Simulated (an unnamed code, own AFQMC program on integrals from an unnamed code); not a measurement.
# TiN+ (singlet): AFQMC on the coupled-cluster ladder, def2-TZVP, part 2 of 2

unnamed code, Gaussian basis, and an in-house AFQMC program on its integrals; all values are calculated; def2-TZVP, frozen cores. The steps go on from the part before.

## 13. CCSD(T) on UHF

in.yaml

```yaml
crystal:
  periodic: [false, false, false]
  atoms:
    - {symbol: Ti, position_ang: [0.000000, 0.000000, 0.000000]}
    - {symbol: N, position_ang: [0.000000, 0.000000, 1.505800]}
basis:
  gaussian: {orbitals: def2-TZVP}
total_charge: 1
magnetization: {spin_polarized: true, initial_magnetization: 0}
correlation: {method: ccsd_t, electrons: outside_noble_gas, hamiltonian_folder: ham}
```

The run is started by

```
$ dft run in.yaml --threads 1 --pin off --events-out ev --progress --plain --max-ram 24576MiB --backend cuda --devices 0, --max-vram 18GiB
```

Output, cut to the lines that bear on the results:

```text
Functional definition: HF
  name "HF"
  cite "Fock, Z. Phys. 61, 126 (1930) doi:10.1007/BF01340294"
  parent pbe
[...]
601 factors; integrals over basis functions are off by at most 7.9e-4 eV
[...]
mean field -24559.05022093 eV, -902.5284488972 hartree, gradient 1.8e-6 eV, S^2 0.669115; 32 other end points of the search recorded, 0 dependent functions left out
determinant -24559.05022093 eV, -902.5284488972 hartree, with singles and doubles -24567.82645848 eV, -902.8509696782 hartree
determinant -24558.71127537 eV, -902.5159928776 hartree, with singles and doubles -24565.74150675 eV, -902.7743491154 hartree
determinant -24558.33291356 eV, -902.5020883375 hartree, with singles and doubles -24565.09250160 eV, -902.7504986162 hartree
determinant -24558.32448292 eV, -902.5017785172 hartree, with singles and doubles -24565.09275782 eV, -902.7505080321 hartree
[...]
determinant -24555.82743006 eV, -902.4100135169 hartree, with singles and doubles -24562.40807074 eV, -902.6518476014 hartree
determinant -24558.87755288 eV, -902.5221034631 hartree, with singles and doubles -24567.91411050 eV, -902.8541908307 hartree
10 core orbitals not correlated: weight in the atoms' cores, before any rotation towards them, 0.967 or more for the frozen orbitals, at most 0.025 for the correlated occupied ones
reference -24559.05022093 eV, -902.5284488972 hartree; 4, 4 occupied and 62, 62 virtual orbitals, 601 factors
second order -8.23622364 eV of doubles, -0.00000000 eV of singles
cycle   1  -8.70462546 eV  change   -4.9e-1 eV  update   3.8e-2
[...]
cycle  13  -8.79739391 eV  change   -1.2e-6 eV  update   4.8e-6
perturbative correction -0.61446012 eV, -0.0225809928 hartree
WARN: the results are in doubt because among natural orbitals full CI differs from the method by -0.173 eV
Total energy: -24568.46207496 eV, -902.8743281529 hartree
In doubt: among natural orbitals full CI differs from the method by -0.173 eV
```

It took 53 s on 1 × NVIDIA H100 80GB HBM3 with 1 thread of AMD EPYC 7R13 (Zen 3), shared host; peak host memory 1.6 GiB.

From the report: ⟨S²⟩ of the determinant 0.669 (pure singlet: 0.00); correlation -9.4119 eV; T1 0.119; largest double amplitude 0.07. The determinant is far from a pure spin state, so its energy mixes those of several spin states (harmless only where they are near-degenerate, as at dissociation). Mind the lines of doubt at the end of the log.

This run also writes the integrals to the folder ham.

## 14. CCSDT(Q) on UHF

in.yaml, as its differences from that of step 13:

```diff
@@ -9,2 +9,2 @@
 magnetization: {spin_polarized: true, initial_magnetization: 0}
-correlation: {method: ccsd_t, electrons: outside_noble_gas, hamiltonian_folder: ham}
+correlation: {method: ccsdt_q, electrons: outside_noble_gas}
```

Same command.

Output, cut to the lines that bear on the results:

```text
Functional definition: HF
  name "HF"
  cite "Fock, Z. Phys. 61, 126 (1930) doi:10.1007/BF01340294"
  parent pbe
[...]
1054 factors; integrals over basis functions are off by at most 2.3e-7 eV
[...]
mean field -24559.05023530 eV, -902.5284494250 hartree, gradient 2.2e-6 eV, S^2 0.669113; 34 other end points of the search recorded, 0 dependent functions left out
determinant -24559.05023530 eV, -902.5284494250 hartree, with singles and doubles -24567.82646827 eV, -902.8509700381 hartree
determinant -24558.71128880 eV, -902.5159933710 hartree, with singles and doubles -24565.74150340 eV, -902.7743489925 hartree
determinant -24558.33292677 eV, -902.5020888229 hartree, with singles and doubles -24565.09254963 eV, -902.7505003810 hartree
determinant -24558.32449628 eV, -902.5017790083 hartree, with singles and doubles -24565.09276906 eV, -902.7505084451 hartree
[...]
determinant -24556.01339913 eV, -902.4168477544 hartree, with singles and doubles -24561.38441652 eV, -902.6142290029 hartree
determinant -24555.82744403 eV, -902.4100140304 hartree, with singles and doubles -24562.40809115 eV, -902.6518483516 hartree
determinant -24558.87756848 eV, -902.5221040367 hartree, with singles and doubles -24567.91414624 eV, -902.8541921441 hartree
10 core orbitals not correlated: weight in the atoms' cores, before any rotation towards them, 0.967 or more for the frozen orbitals, at most 0.025 for the correlated occupied ones
reference -24559.05023530 eV, -902.5284494250 hartree; 4, 4 occupied and 62, 62 virtual orbitals, 1054 factors
second order -8.23623064 eV of doubles, -0.00000000 eV of singles
cycle   1  -7.32423700 eV  change    9.1e-1 eV  update   2.0e-1
[...]
cycle  23  -9.49472927 eV  change   -2.7e-7 eV  update   1.6e-7
perturbative correction -0.12261815 eV, -0.0045061339 hartree
Total energy: -24568.66758272 eV, -902.8818804239 hartree
```

Run time: 67 s. Hardware: 1 × NVIDIA H100 80GB HBM3 with 1 thread of AMD EPYC 7R13 (Zen 3), shared host; peak host memory 1.6 GiB.

From the report: ⟨S²⟩ of the determinant 0.669 (pure singlet: 0.00); correlation -9.6173 eV; T1 0.126; largest double amplitude 0.08. The determinant is far from a pure spin state, so its energy mixes those of several spin states (harmless only where they are near-degenerate, as at dissociation).

## 15. Phaseless AFQMC, CISD trial on UHF

It reads the integrals that the CCSD(T) run on this determinant wrote.

The run is started by

```
$ afqmc ham --method phaseless --trial cisd --walkers 4000 --populations 20 --least-time 60 --time-step 0.005 --steps-per-block 50 --equilibration-blocks 40 --max-blocks 4000 --target-error 0.00017 --factor-cut 1e-05 --start spin_pure --seed 3276 --release-times 0.24,0.5,1,1.5 --release-step 0.02 --release-every 3 --taylor-order 6
```

Output:

```text
orbitals 66  electrons 4 4  factors 517 of 601
reference energy -902.52844890 Eh
CCSD correlation -0.32329833 Eh in 16 cycles, weight of the determinant in the CISD state 0.6899
energy of the start -902.794369 Eh
 block  time / (1/Eh)  mean weight  energy / Eh
     1     0.250  1.0002  -902.827985
     2     0.500  1.0005  -902.847957
     3     0.750  1.0000  -902.855751
     4     1.000  1.0004  -902.865013
     5     1.250  0.9999  -902.867921
     6     1.500  0.9999  -902.870359
     7     1.750  1.0003  -902.872628
     8     2.000  0.9998  -902.873665
     9     2.250  0.9998  -902.876409
    10     2.500  1.0002  -902.877777
    11     2.750  1.0001  -902.878462
    13     3.250  0.9998  -902.877399
    15     3.750  0.9997  -902.880655
    17     4.250  1.0002  -902.883317
    19     4.750  1.0002  -902.878494
    21     5.250  1.0001  -902.881205
    23     5.750  1.0000  -902.881976
    25     6.250  1.0003  -902.877377
    27     6.750  1.0002  -902.877589
    29     7.250  1.0000  -902.880449
    31     7.750  0.9998  -902.887009
    33     8.250  0.9997  -902.878990
    35     8.750  1.0001  -902.881081
    37     9.250  1.0001  -902.877732
    39     9.750  0.9997  -902.880024
    41    10.250  1.0000  -902.878196
    43    10.750  1.0003  -902.880496
    45    11.250  1.0003  -902.878105
    47    11.750  0.9997  -902.876088
    49    12.250  1.0002  -902.879878
    51    12.750  1.0004  -902.874897
    53    13.250  1.0001  -902.878236
    55    13.750  0.9993  -902.881087
    57    14.250  1.0002  -902.884473
    59    14.750  1.0003  -902.881635
    61    15.250  1.0001  -902.880927
    63    15.750  0.9998  -902.882939
    65    16.250  0.9997  -902.879539
    67    16.750  0.9998  -902.880231
    69    17.250  1.0001  -902.879313
    71    17.750  1.0001  -902.878767
    73    18.250  1.0004  -902.882014
    75    18.750  1.0001  -902.878882
    77    19.250  1.0001  -902.880520
    79    19.750  1.0001  -902.878626
    81    20.250  1.0001  -902.876783
    83    20.750  1.0000  -902.875558
    85    21.250  1.0001  -902.877265
    87    21.750  1.0002  -902.877323
    89    22.250  1.0000  -902.874445
    91    22.750  1.0007  -902.881932
    93    23.250  1.0001  -902.880031
    95    23.750  1.0001  -902.877576
    97    24.250  1.0000  -902.880025
    99    24.750  0.9996  -902.876224
   101    25.250  1.0002  -902.879638
   103    25.750  0.9993  -902.878823
   105    26.250  0.9998  -902.878124
   107    26.750  1.0002  -902.878473
   109    27.250  1.0000  -902.879715
   111    27.750  0.9996  -902.881802
   113    28.250  0.9999  -902.874362
   115    28.750  0.9996  -902.881342
error from the spread of 20 populations
released: time / (1/Eh)  energy / Eh  error  mean overlap
  0.24  -902.879718  0.000370  0.9970
  0.50  -902.880493  0.000449  0.9959
  1.00  -902.880675  0.000507  0.9923
  1.50  -902.880947  0.000401  0.9895
energy -902.878816 +/- 0.000489 Eh
```

Hardware: 1 × NVIDIA H100 80GB HBM3 with 2 threads of AMD EPYC 7R13 (Zen 3), shared host.

Energy -24568.5842 ± 0.0133 eV. Caveats: constraint bias not in the error; error above the target; large difference.

## 16. All levels side by side

On the RHF determinant, counted from CCSDT(Q) (a yardstick, not exact):

| level | energy (eV) | from CCSDT(Q) (kJ/mol) | statistical error (kJ/mol) |
| --- | --- | --- | --- |
| HF | -24558.8776 | +942.8 |  |
| MP2 | -24569.0262 | -36.4 |  |
| CCSD | -24567.8354 | +78.5 |  |
| CCSD(T) | -24568.5684 | +7.8 |  |
| CCSDT(Q) | -24568.6489 | 0.0 |  |
| Phaseless AFQMC, CISD trial, step 0.005, 4000 walkers | -24568.5688 | +7.7 | 0.8 |
| Phaseless AFQMC, single-determinant trial, step 0.005, 4000 walkers | -24568.5790 | +6.7 | 6.7 |

On the UHF determinant, counted from CCSDT(Q) (a yardstick, not exact):

| level | energy (eV) | from CCSDT(Q) (kJ/mol) | statistical error (kJ/mol) |
| --- | --- | --- | --- |
| HF | -24559.0502 | +927.9 |  |
| MP2 | -24567.2864 | +133.3 |  |
| CCSD | -24567.8476 | +79.1 |  |
| CCSD(T) | -24568.4621 | +19.8 |  |
| CCSDT(Q) | -24568.6676 | 0.0 |  |
| Phaseless AFQMC, CISD trial, step 0.005, 4000 walkers | -24568.5842 | +8.0 | 1.3 |

The functionals' totals stand on their own zeros and serve differences with other points: PBE -24588.726 eV; r2SCAN -24594.420 eV; PBE0 -24588.748 eV; B3LYP -24596.332 eV; wB97M-V -24594.041 eV; B2PLYP -24588.756 eV.

## 17. Summary of results

What follows sums up all 2 parts.

```
                                                      quantity              value
                                  CCSD(T) on RHF from CCSDT(Q)        +7.8 kJ/mol
              Phaseless AFQMC, CISD trial on RHF from CCSDT(Q)  +7.7 ± 0.8 kJ/mol
Phaseless AFQMC, single-determinant trial on RHF from CCSDT(Q)  +6.7 ± 6.7 kJ/mol
                                  CCSD(T) on UHF from CCSDT(Q)       +19.8 kJ/mol
              Phaseless AFQMC, CISD trial on UHF from CCSDT(Q)  +8.0 ± 1.3 kJ/mol
```

On RHF the phaseless walk with the CISD trial lies +7.7 kJ/mol from CCSDT(Q), 10 times its error bar. On UHF the phaseless walk with the CISD trial lies +8.0 kJ/mol from CCSDT(Q), 6 times its error bar. Error bars are statistical and leave out the constraint, the time step and what remains of the start.
